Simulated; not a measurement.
# InSe: a relaxation, part 2 of 3

The task: find the equilibrium cell of InSe.

DFT LDA, scalar-relativistic, plane waves, PAW.

### 3 The relaxation

File input.yaml:

```yaml
crystal:
  lattice:
    - [4.0473293151, 0.0, 0.0]
    - [-2.0236646576, 3.5050900044, 0.0]
    - [0.0, 0.0, 18.05206491]
  atoms:
    - { symbol: In, position: [0.0, 0.0, 0.57739368] }
    - { symbol: In, position: [0.0, 0.0, 0.42260632] }
    - { symbol: In, position: [0.33333333, 0.66666667, 0.92260951] }
    - { symbol: In, position: [0.33333333, 0.66666667, 0.07739049] }
    - { symbol: Se, position: [0.66666667, 0.33333333, 0.85300007] }
    - { symbol: Se, position: [0.66666667, 0.33333333, 0.14699993] }
    - { symbol: Se, position: [0.33333333, 0.66666667, 0.64701572] }
    - { symbol: Se, position: [0.33333333, 0.66666667, 0.35298428] }
basis:
  ecutwfc: 420
kpoints:
  mp_grid: { grid: [12, 12, 2] }
hamiltonian:
  xc: lda
scf:
  occupations: { method: gaussian, width: 0.02 }
output:
  forces: true
  stress: true
  eigenvalues: true
  write_density: true
  write_potential: true
  elf: true
  volumetric_format: npy
relax:
  adjacent_minimum: "off"
  f_tol: 0.005
  max_steps: 80
  cell: { stress_tol: 0.05 }
```

Launch:

```sh
$ dft run input.yaml --threads 2 --pin off --max-ram 5120MiB --backend cpu --events-out ev --progress --plain --runs-dir out
```

The log of the run:

```text
Warning: RAYON_NUM_THREADS=2 ignored (pool sized by the plan → 2); use --threads N
Engine: dft, x86_64-unknown-linux-gnu
Pseudopotentials: kind: paw
Pseudopotential: In, paw, valence charge 13, recommended cutoff 420 eV (normal), In.paw
Pseudopotential: Se, paw, valence charge 16, recommended cutoff 420 eV (normal), Se.paw
Functional definition: SPW92
  exchange = slater_x
  correlation = pw_c
Crystal: 8 atoms, lattice volume = 256.091 Å³
Basis set: ecut = 420 eV, 4981 PW (Γ)
Bands: 70, of which v1, the nominal top of the filled ones, is band 58 counted from 1 (57 counted from 0)
Symmetry: 12 space group operations
Space group: P-6m2 (ITA 187), of the structure as read, at distance tolerance 6.4e-5 Å
k-points: 38 of 288 (time reversal used)
Non-local potential: In, projectors of the file, l = 0: 2, l = 1: 2, l = 2: 2, l = 3: 2
Non-local potential: Se, projectors of the file, l = 0: 2, l = 1: 2, l = 2: 3, l = 3: 1
PAW form: soft (Blöchl's): semilocal exchange-correlation on the pseudo side does not see the compensation charge
PAW frozen core: In, regenerated for the run's functional, and the local potential with it (the file was generated under x = pbe(κ = 0.804, μ = 0.2195149727645171), c = pbe(β = 0.06672455060314922))
PAW frozen core: Se, regenerated for the run's functional, and the local potential with it (the file was generated under x = pbe(κ = 0.804, μ = 0.2195149727645171), c = pbe(β = 0.06672455060314922))
PAW one-centre angular grid: In, 590 points (default); XC on 64 Gauss nodes
PAW one-centre angular grid: Se, 590 points (default); XC on 64 Gauss nodes
Initial density: superposition of atomic densities (neutral atoms: chi_scale 0, normalization atom), corrected by the library's trained network
Initial wavefunctions: pseudopotential atomic-orbital guess
Functional: x = slater, c = lda
SCF iter   1: F=—  HF=-43365.310516 eV  |F-HF|=—  |Δ(HF+E_count)|=         —  Δρ=6.65e-3  dr2=1.13e-1  ethr=1.77e-3  ⟨swp⟩=6.2  Hψ=10558  notcnv=0
preconditioner: auto → Resta (q_TF=auto, 2.391 Å⁻¹)  ε∞=3.2  [insulator: Δε(μ)=0.483 eV  Ē_g=13.710 eV  σ=0.020 eV  W_gap=1.00  n_scr=66 (ndim 8)  ℏωp=20.2 eV  f_vac=0.164  D(μ)=0.00/eV (n_scr^D=0)  ε∞_Penn≈3.2]
SCF iter   2: F=—  HF=-43365.282059 eV  |F-HF|=—  |Δ(HF+E_count)|=   2.85e-2  Δρ=2.75e-3  dr2=1.15e-2  ethr=9.73e-5  ⟨swp⟩=3.5  Hψ=4741  notcnv=0  defer=288
SCF iter   3: F=—  HF=-43365.279773 eV  |F-HF|=—  |Δ(HF+E_count)|=   2.29e-3  Δρ=9.30e-4  dr2=2.05e-3  ethr=9.94e-6  ⟨swp⟩=2.0  Hψ=3984  notcnv=0  defer=288
SCF iter   4: F=—  HF=-43365.279532 eV  |F-HF|=—  |Δ(HF+E_count)|=   2.42e-4  Δρ=2.63e-4  dr2=1.95e-4  ethr=1.76e-6  ⟨swp⟩=2.0  Hψ=2868  notcnv=0  defer=288
SCF iter   5: F=—  HF=-43365.279547 eV  |F-HF|=—  |Δ(HF+E_count)|=   1.50e-5  Δρ=5.55e-5  dr2=9.95e-6  ethr=1.68e-7  ⟨swp⟩=2.0  Hψ=2748  notcnv=0  defer=288
SCF iter   6: F=—  HF=-43365.279526 eV  |F-HF|=—  |Δ(HF+E_count)|=   2.10e-5  Δρ=1.16e-5  dr2=5.61e-7  ethr=8.58e-9  ⟨swp⟩=2.8  Hψ=3600  notcnv=0  defer=288
SCF iter   7: F=-43365.279526 eV  HF=-43365.279526 eV  |F-HF|=3.32e-8  |Δ(HF+E_count)|=   2.10e-7  Δρ=3.40e-6  dr2=3.96e-8  ethr=8.62e-11  ⟨swp⟩=13.6  Hψ=20006  notcnv=0
SCF 1 converged in 7 iterations: F = -43365.279526 eV  dr2 = 3.96e-8
relax step   1: F+E_penalty+E_count = -43365.27952576 eV  Δ(F+E_penalty+E_count) = +0.000e0 eV  max|allowed force component| = 1.528e-1 eV/Å  Δτ_max = 0.0000 Å  P = -2.276 GPa  Ω = 256.091 Å³  (7 SCF iters, dr2 threshold 1.00e-7 eV, accepted)
Crystal: 8 atoms, lattice volume = 226.611 Å³
Basis set: ecut = 420 eV, 4497 PW (Γ)
Initial density: handed on by an earlier stage of this run
Initial wavefunctions: those handed on with the density
iter 1 solved again at ethr=8.06e-4 eV; its pass at ethr=3.10e-3 eV (dr2=9.35e-1 eV) is discarded
SCF iter   1: F=—  HF=-43365.541966 eV  |F-HF|=—  |Δ(HF+E_count)|=         —  Δρ=9.04e-3  dr2=9.39e-1  ethr=8.06e-4  ⟨swp⟩=1.8  Hψ=11878  notcnv=0
preconditioner: auto → Resta (q_TF=auto, 2.440 Å⁻¹)  ε∞=3.3  [insulator: Δε(μ)=0.911 eV  Ē_g=14.198 eV  σ=0.020 eV  W_gap=1.00  n_scr=66 (ndim 8)  ℏωp=21.5 eV  f_vac=0.085  D(μ)=0.00/eV (n_scr^D=0)  ε∞_Penn≈3.3]
SCF iter   2: F=—  HF=-43365.367226 eV  |F-HF|=—  |Δ(HF+E_count)|=   1.75e-1  Δρ=3.57e-3  dr2=2.68e-2  ethr=8.06e-4  ⟨swp⟩=3.1  Hψ=3906  notcnv=0  defer=7
SCF iter   3: F=—  HF=-43365.359630 eV  |F-HF|=—  |Δ(HF+E_count)|=   7.60e-3  Δρ=1.75e-3  dr2=6.99e-3  ethr=2.31e-5  ⟨swp⟩=3.0  Hψ=5444  notcnv=0  defer=276
SCF iter   4: F=—  HF=-43365.358083 eV  |F-HF|=—  |Δ(HF+E_count)|=   1.55e-3  Δρ=4.21e-4  dr2=6.48e-4  ethr=6.02e-6  ⟨swp⟩=3.0  Hψ=4765  notcnv=0  defer=276
SCF iter   5: F=—  HF=-43365.357968 eV  |F-HF|=—  |Δ(HF+E_count)|=   1.15e-4  Δρ=1.51e-4  dr2=6.66e-5  ethr=5.58e-7  ⟨swp⟩=2.0  Hψ=4588  notcnv=0  defer=276
SCF iter   6: F=—  HF=-43365.357979 eV  |F-HF|=—  |Δ(HF+E_count)|=   1.10e-5  Δρ=3.86e-5  dr2=4.27e-6  ethr=5.74e-8  ⟨swp⟩=2.1  Hψ=2912  notcnv=0  defer=276
SCF iter   7: F=-43365.357983 eV  HF=-43365.357982 eV  |F-HF|=2.69e-8  |Δ(HF+E_count)|=   3.95e-6  Δρ=1.06e-5  dr2=3.05e-7  ethr=6.90e-10  ⟨swp⟩=14.4  Hψ=24906  notcnv=0
SCF 2 converged in 7 iterations: F = -43365.357983 eV  dr2 = 3.05e-7
relax step   2: F+E_penalty+E_count = -43365.35798251 eV  Δ(F+E_penalty+E_count) = -7.846e-2 eV  max|allowed force component| = 4.063e-1 eV/Å  Δτ_max = 0.0916 Å  P = +1.807 GPa  Ω = 226.611 Å³  energy of the carried Pulay correction = +4.619e-3 eV  (7 SCF iters, dr2 threshold 8.00e-7 eV, accepted)
Crystal: 8 atoms, lattice volume = 228.940 Å³
Basis set: ecut = 420 eV, 4557 PW (Γ)
iter 1 solved again at ethr=5.74e-5 eV; its pass at ethr=3.10e-3 eV (dr2=6.66e-2 eV) is discarded
SCF iter   1: F=—  HF=-43365.491149 eV  |F-HF|=—  |Δ(HF+E_count)|=         —  Δρ=6.52e-3  dr2=6.75e-2  ethr=5.74e-5  ⟨swp⟩=3.1  Hψ=12331  notcnv=0
preconditioner: auto → Resta (q_TF=auto, 2.436 Å⁻¹)  ε∞=3.3  [insulator: Δε(μ)=0.531 eV  Ē_g=13.993 eV  σ=0.020 eV  W_gap=1.00  n_scr=66 (ndim 8)  ℏωp=21.4 eV  f_vac=0.077  D(μ)=0.00/eV (n_scr^D=0)  ε∞_Penn≈3.3]
SCF iter   2: F=—  HF=-43365.470070 eV  |F-HF|=—  |Δ(HF+E_count)|=   2.11e-2  Δρ=2.66e-3  dr2=7.60e-3  ethr=5.74e-5  ⟨swp⟩=3.0  Hψ=4983  notcnv=0
SCF iter   3: F=—  HF=-43365.468041 eV  |F-HF|=—  |Δ(HF+E_count)|=   2.03e-3  Δρ=5.94e-4  dr2=5.60e-4  ethr=6.55e-6  ⟨swp⟩=2.1  Hψ=5021  notcnv=0
SCF iter   4: F=—  HF=-43365.468155 eV  |F-HF|=—  |Δ(HF+E_count)|=   1.14e-4  Δρ=2.00e-4  dr2=8.19e-5  ethr=4.83e-7  ⟨swp⟩=2.0  Hψ=5026  notcnv=0
SCF iter   5: F=—  HF=-43365.468181 eV  |F-HF|=—  |Δ(HF+E_count)|=   2.55e-5  Δρ=5.63e-5  dr2=7.37e-6  ethr=7.06e-8  ⟨swp⟩=2.0  Hψ=4864  notcnv=0
SCF iter   6: F=-43365.468180 eV  HF=-43365.468180 eV  |F-HF|=1.44e-7  |Δ(HF+E_count)|=   6.88e-7  Δρ=1.36e-5  dr2=6.82e-7  ethr=6.90e-10  ⟨swp⟩=11.5  Hψ=23949  notcnv=0
SCF 3 converged in 6 iterations: F = -43365.468180 eV  dr2 = 6.82e-7
relax step   3: F+E_penalty+E_count = -43365.46818006 eV  Δ(F+E_penalty+E_count) = -1.102e-1 eV  max|allowed force component| = 3.959e-2 eV/Å  Δτ_max = 0.0779 Å  P = -0.024 GPa  Ω = 228.940 Å³  energy of the carried Pulay correction = +4.234e-3 eV  (6 SCF iters, dr2 threshold 8.00e-7 eV, accepted)
[... 12 lines left out ...]
relax step   4: F+E_penalty+E_count = -43365.50375393 eV  Δ(F+E_penalty+E_count) = -3.557e-2 eV  max|allowed force component| = 6.002e-2 eV/Å  Δτ_max = 0.1323 Å  P = +0.298 GPa  Ω = 219.622 Å³  energy of the carried Pulay correction = +5.798e-3 eV  (7 SCF iters, dr2 threshold 8.00e-7 eV, accepted)
[... 12 lines left out ...]
relax step   5: F+E_penalty+E_count = -43365.50560939 eV  Δ(F+E_penalty+E_count) = -1.855e-3 eV  max|allowed force component| = 5.269e-2 eV/Å  Δτ_max = 0.0509 Å  P = -0.083 GPa  Ω = 224.252 Å³  energy of the carried Pulay correction = +5.013e-3 eV  (7 SCF iters, dr2 threshold 4.80e-7 eV, accepted)
[... 12 lines left out ...]
relax step   6: F+E_penalty+E_count = -43365.50788818 eV  Δ(F+E_penalty+E_count) = -2.279e-3 eV  max|allowed force component| = 1.571e-2 eV/Å  Δτ_max = 0.0210 Å  P = -0.030 GPa  Ω = 222.558 Å³  energy of the carried Pulay correction = +5.299e-3 eV  (6 SCF iters, dr2 threshold 1.74e-7 eV, accepted)
[... 9 lines left out ...]
relax step   7: F+E_penalty+E_count = -43365.50794769 eV  Δ(F+E_penalty+E_count) = -5.951e-5 eV  max|allowed force component| = 2.896e-4 eV/Å  Δτ_max = 0.0015 Å  P = -0.000 GPa  Ω = 222.432 Å³  energy of the carried Pulay correction = +5.320e-3 eV  (5 SCF iters, dr2 threshold 1.54e-8 eV, accepted)
Initial wavefunctions: pseudopotential atomic-orbital guess (no wavefunctions were taken with the density)
iter 1 solved again at ethr=1.20e-8 eV; its pass at ethr=3.10e-3 eV (dr2=1.40e-5 eV) is discarded
SCF iter   1: F=—  HF=-43365.503659 eV  |F-HF|=—  |Δ(HF+E_count)|=         —  Δρ=1.25e-4  dr2=5.47e-6  ethr=1.20e-8  ⟨swp⟩=3.1  Hψ=17466  notcnv=0
preconditioner: auto → Resta (q_TF=auto, 2.448 Å⁻¹)  ε∞=3.4  [insulator: Δε(μ)=0.187 eV  Ē_g=13.977 eV  σ=0.020 eV  W_gap=1.00  n_scr=66 (ndim 8)  ℏωp=21.7 eV  f_vac=0.057  D(μ)=0.00/eV (n_scr^D=0)  ε∞_Penn≈3.4]
SCF iter   2: F=—  HF=-43365.503686 eV  |F-HF|=—  |Δ(HF+E_count)|=   2.70e-5  Δρ=6.39e-5  dr2=1.64e-6  ethr=4.71e-9  ⟨swp⟩=2.0  Hψ=4710  notcnv=0
SCF iter   3: F=—  HF=-43365.503686 eV  |F-HF|=—  |Δ(HF+E_count)|=   5.24e-7  Δρ=1.84e-5  dr2=2.03e-7  ethr=1.42e-9  ⟨swp⟩=2.6  Hψ=4138  notcnv=0
SCF iter   4: F=—  HF=-43365.503686 eV  |F-HF|=—  |Δ(HF+E_count)|=   3.93e-9  Δρ=2.28e-6  dr2=2.67e-8  ethr=1.75e-10  ⟨swp⟩=2.8  Hψ=4738  notcnv=0
SCF iter   5: F=—  HF=-43365.503686 eV  |F-HF|=—  |Δ(HF+E_count)|=   7.14e-9  Δρ=6.42e-7  dr2=4.45e-10  ethr=2.30e-11  ⟨swp⟩=2.9  Hψ=4763  notcnv=0
SCF iter   6: F=-43365.503686 eV  HF=-43365.503686 eV  |F-HF|=1.46e-11  |Δ(HF+E_count)|=  7.28e-11  Δρ=9.29e-8  dr2=2.67e-11  ethr=1.00e-12  ⟨swp⟩=6.0  Hψ=11902  notcnv=0
SCF 8 converged in 6 iterations: F = -43365.503686 eV  dr2 = 2.67e-11
relax step   8: F+E_penalty+E_count = -43365.50368608 eV  Δ(F+E_penalty+E_count) = +4.262e-3 eV  max|allowed force component| = 5.892e-4 eV/Å  Δτ_max = 0.0000 Å  P = -0.007 GPa  Ω = 222.432 Å³  stress off target by 1.36e-2 GPa  SCF on the basis re-selected at this cell (its energy is not comparable with the rows above)  (6 SCF iters)
basis re-selected at this cell: Δ(F+E_penalty+E_count) = +4.262e-3 eV, ΔP = -0.006 GPa vs the last step (what re-selecting the basis moved, of the pressure what is left beyond the Pulay correction that the steps carried, after the strain that the cell walked since its last selection, with what the two solves' SCF thresholds leave and, on support functions, any second-order correction that the steps lacked; it is no measure of the basis error at this ecutwfc). The dense FFT grid was sized anew with the basis: this SCF ran on 27×27×120 points, the steps before it on 30×30×125, so part of this shift can come from that change (see relax.cell in the input reference). This SCF's stress stands 1.36e-2 GPa from its target on what of the cell is left free (relax.cell.stress_tol is 5.00e-2 GPa) and its largest allowed force component is 5.89e-4 eV/Å (relax.f_tol is 5.00e-3 eV/Å): within both
SCF converged after 6 iterations
Free energy (F): -43365.503686 eV
Harris-Foulkes:  -43365.503686 eV  (|F-HF|=1.46e-11)
Internal energy: -43365.503686 eV  (E = F + TS)
E sigma→0 (E₀):  -43365.503686 eV
Fermi energy:    7.805514 eV
--- Per-component energies (eV) ---
  E_band       = -1800.941247
  E_kinetic    = 1453.657463
  E_local      = -15469.724247  (includes V_loc(G=0)·N_el)
  E_nonlocal   = -875.664839
  E_hartree    = 7125.053151
  E_xc         = -1268.842730
  E_vxc        = -798.813119  (∫ρ·V_xc dr)
  E_paw        = -23370.247022  (= ΣΔE_a)
  E_vpaw       = -360.500982  (= ΣTr[D̂ρ^β])
  E_aug_tail   = -0.002298  (compensation charges beyond the density's cutoff)
  E_ewald      = -10969.740759
  E_core_change = 10.007595  (= ΣΔE_core)
  E_smearing   = -0.000000  (= −TS)
  E_closure    = 0.000000  (closes the sum)
  Σ components = -43365.503686   (vs F -43365.503686, Δ=0.00e0)
--- Forces (eV/Å), atoms counted from 1 ---
  atom   1  In     0.00000000    -0.00000000     0.00005964
  atom   2  In     0.00000000    -0.00000000    -0.00005964
  atom   3  In    -0.00000000    -0.00000000     0.00000222
  atom   4  In    -0.00000000    -0.00000000    -0.00000222
  atom   5  Se     0.00000000     0.00000000    -0.00058919
  atom   6  Se     0.00000000     0.00000000     0.00058919
  atom   7  Se     0.00000000     0.00000000     0.00052085
  atom   8  Se     0.00000000     0.00000000    -0.00052085
  max |Σ_I F_I| component: 2.08e-17 eV/Å
--- Stress (GPa, compression-positive) ---
       -0.003268       0.000000       0.000000
        0.000000      -0.003268       0.000000
        0.000000       0.000000      -0.013619
  P = ⅓ Tr σ = -0.0067 GPa (-0.067 kbar)
--- Band table (eV; the first three rows and the last of 38) ---
  k-point 0: bands = ["-40.1032", "-40.1032", "-40.1032", "-40.1032", "-40.0916", "-40.0916", "-40.0916", "-40.0916", "-40.0766", "-40.0766", "-40.0766", "-40.0766", "-40.0664", "-40.0664", "-40.0641", "-40.0641", "-40.0641", "-40.0641", "-40.0536", "-40.0536", "-7.2356", "-7.2181", "-7.0130", "-7.0130", "-6.9949", "-6.9949", "-6.9103", "-6.9103", "-6.9024", "-6.9024", "-6.8923", "-6.8923", "-6.8842", "-6.8842", "-6.7348", "-6.7035", "-6.7030", "-6.7030", "-6.6846", "-6.6846", "-6.1962", "-6.0003", "-5.8198", "-5.6234", "0.9943", "1.4478", "3.0714", "4.1925", "5.9069", "6.1734", "6.1734", "6.2516", "6.2516", "6.4194", "6.4194", "6.5085", "6.5085", "7.7119", "7.8992", "9.4235", "9.6230", "9.6992", "11.7883", "11.7883", "11.9070", "11.9070", "12.7304", "13.0435", "13.0435", "13.2213"]
  k-point 1: bands = ["-40.1032", "-40.1032", "-40.1032", "-40.1032", "-40.0916", "-40.0916", "-40.0916", "-40.0916", "-40.0766", "-40.0766", "-40.0766", "-40.0766", "-40.0664", "-40.0664", "-40.0641", "-40.0641", "-40.0641", "-40.0641", "-40.0536", "-40.0536", "-7.2356", "-7.2181", "-7.0130", "-7.0130", "-6.9949", "-6.9949", "-6.9103", "-6.9103", "-6.9024", "-6.9024", "-6.8923", "-6.8923", "-6.8842", "-6.8842", "-6.7275", "-6.7125", "-6.7030", "-6.7030", "-6.6846", "-6.6846", "-6.1210", "-6.1188", "-5.7016", "-5.6967", "1.1807", "1.1942", "3.5913", "3.5920", "6.2022", "6.2022", "6.2095", "6.2095", "6.4666", "6.4666", "6.4745", "6.4745", "6.6115", "6.6578", "8.8114", "8.9127", "9.6833", "9.7109", "11.8349", "11.8349", "11.8542", "11.8542", "13.0425", "13.1225", "13.1225", "13.1334"]
  k-point 2: bands = ["-40.1032", "-40.1032", "-40.1031", "-40.1031", "-40.0916", "-40.0916", "-40.0916", "-40.0916", "-40.0766", "-40.0766", "-40.0766", "-40.0766", "-40.0664", "-40.0664", "-40.0641", "-40.0641", "-40.0641", "-40.0641", "-40.0536", "-40.0536", "-7.2358", "-7.2184", "-7.0487", "-7.0286", "-7.0120", "-6.9939", "-6.9601", "-6.9379", "-6.9050", "-6.9047", "-6.8982", "-6.8868", "-6.8867", "-6.8800", "-6.7461", "-6.7247", "-6.7037", "-6.6853", "-6.6627", "-6.6450", "-6.1019", "-5.9208", "-5.7402", "-5.5523", "1.0501", "1.4691", "3.1148", "4.0393", "5.5593", "5.8127", "5.8474", "6.0645", "6.1214", "6.1531", "6.3403", "6.3804", "6.4420", "7.6691", "8.4876", "9.5880", "10.0233", "10.0444", "11.4449", "11.5187", "11.8551", "12.0006", "12.5566", "12.8684", "13.0017", "13.1801"]
  k-point 37: bands = ["-40.1030", "-40.1030", "-40.1030", "-40.1030", "-40.0914", "-40.0914", "-40.0914", "-40.0914", "-40.0766", "-40.0766", "-40.0766", "-40.0766", "-40.0663", "-40.0663", "-40.0641", "-40.0641", "-40.0641", "-40.0641", "-40.0535", "-40.0535", "-7.3859", "-7.3696", "-7.2822", "-7.2663", "-7.1632", "-7.1453", "-7.0394", "-7.0212", "-6.9041", "-6.8860", "-6.8561", "-6.8426", "-6.8379", "-6.8244", "-6.7456", "-6.7379", "-6.7274", "-6.7196", "-6.5206", "-6.5022", "-4.5489", "-4.5377", "-4.4670", "-4.4556", "1.1418", "1.1640", "1.9041", "1.9379", "3.4112", "3.5002", "3.6837", "3.8045", "4.9212", "4.9882", "5.0577", "5.4400", "5.6499", "6.0660", "9.0642", "9.4070", "9.9011", "10.2317", "10.6474", "11.0940", "11.6517", "12.2686", "13.3190", "13.3979", "14.1397", "14.1999"]
--- Relaxed structure (7 steps of the walk, 7 accepted, 1 SCFs on fresh bases) ---
  F+E_penalty+E_count = -43365.50368608 eV   max|allowed force component| = 5.892e-4 eV/Å   (the final SCF, on the basis selected at the relaxed cell)
  cell:  # Å, volume = 222.4323 Å³
    - [3.9721411183084014, 2.833119045380797e-11, 0.0]
    - [-1.9860705591787362, 3.4399751158576386, 0.0]
    - [0.0, 0.0, 16.278628489459084]
  atoms:
    - { symbol: In, position: [2.7755575719026484e-17, -6.47630098387325e-17, 0.5842160829591136] }
    - { symbol: In, position: [2.7755575719026484e-17, -6.47630098387325e-17, 0.415783917040886] }
    - { symbol: In, position: [0.3333333333333333, 0.6666666666666665, 0.9157800907775124] }
    - { symbol: In, position: [0.3333333333333333, 0.6666666666666665, 0.08421990922248752] }
    - { symbol: Se, position: [0.6666666666666666, 0.33333333333333315, 0.8378455366555843] }
    - { symbol: Se, position: [0.6666666666666666, 0.33333333333333315, 0.1621544633444156] }
    - { symbol: Se, position: [0.3333333333333333, 0.6666666666666665, 0.6620826111868288] }
    - { symbol: Se, position: [0.3333333333333333, 0.6666666666666665, 0.33791738881317096] }
```

It took 2.3 min on 2 threads of Intel Xeon 6975P-C (Granite Rapids), shared host; peak memory 0.87 GiB.

The steps of the relaxation:

| step | energy from step 1 (eV/cell) | largest force component (eV/Å) | pressure (GPa) | volume (Å³) |
| --- | --- | --- | --- | --- |
| 1 | 0.0000 | 0.1528 | -2.28 | 256.09 |
| 2 | -0.0785 | 0.4063 | 1.81 | 226.61 |
| 3 | -0.1887 | 0.0396 | -0.02 | 228.94 |
| 4 | -0.2242 | 0.0600 | 0.30 | 219.62 |
| 5 | -0.2261 | 0.0527 | -0.08 | 224.25 |
| 6 | -0.2284 | 0.0157 | -0.03 | 222.56 |
| 7 | -0.2284 | 0.0003 | 0.00 | 222.43 |
| 8 | -0.2242 | 0.0006 | -0.01 | 222.43 |

Step 1 is the start. Step 8 repeats the geometry before it on a plane-wave basis chosen anew for that cell, so its energy need not be comparable with the rows above.

|  | before | after | change |
| --- | --- | --- | --- |
| a (Å) | 4.047 | 3.972 | -1.9 % |
| b (Å) | 4.047 | 3.972 | -1.9 % |
| c (Å) | 18.052 | 16.279 | -9.8 % |
| volume (Å³/atom) | 32.01 | 27.80 | -13.1 % |
| shortest distance (Å) | 2.653 | 2.620 | -1.2 % |
| space group (0.01 Å) | P-6m2 | P-6m2 | same |

Forces and stress were held to the start's 12 operations: a distortion of lower symmetry was not tested.

Density in a lattice plane of the grid's cell (edges 3.97 and 16.28 Å, at 0.667 of the third edge), which holds In and Se.

Ten even steps from ' ' (0.01 e/Å³) to '@' (26.32 e/Å³):
```
    ..      
    --      
            
            
            
    ..      
    @@      
            
            
            
            
            
    @@      
    ..      
            
            
            
    --      
    ..      
            
```
Columns run along the first of these edges and rows up along the second, over one cell in 6 and 20 even steps from the bottom left corner. Atoms in the plane (fractional): In at (0.33, 0.92), In at (0.33, 0.08), Se at (0.33, 0.66), Se at (0.33, 0.34).

ELF in the same plane.

Ten even steps from ' ' (0.01) to '@' (0.83):
```
::--..--::..
--::  ::--++
**::::::**##
++    ..++##
  --##--  ..
++@@@@@@++  
**%%::@@**..
--##%%##--::
::..::..::--
--      --++
::..::..::--
--##%%##--::
**%%::@@**..
++@@@@@@++  
  --##--  ..
++    ..++##
**::::::**##
--::  ::--++
::--..--::..
--******--  
```
Columns run along the first of these edges and rows up along the second, over one cell in 6 and 20 even steps from the bottom left corner. Atoms in the plane (fractional): In at (0.33, 0.92), In at (0.33, 0.08), Se at (0.33, 0.66), Se at (0.33, 0.34).

Both are smooth fields of the valence electrons: close to the nuclei they are not physical.

Maxima of ELF outside the ion cores: 0.87 beside Se, off the lines to its neighbours, 0.9 Å from Se; 0.81 on the Se–In line, 0.8 Å from Se; 0.57 between the atoms, 1.5 Å from In.

(Part 2 of 3 ends here.)
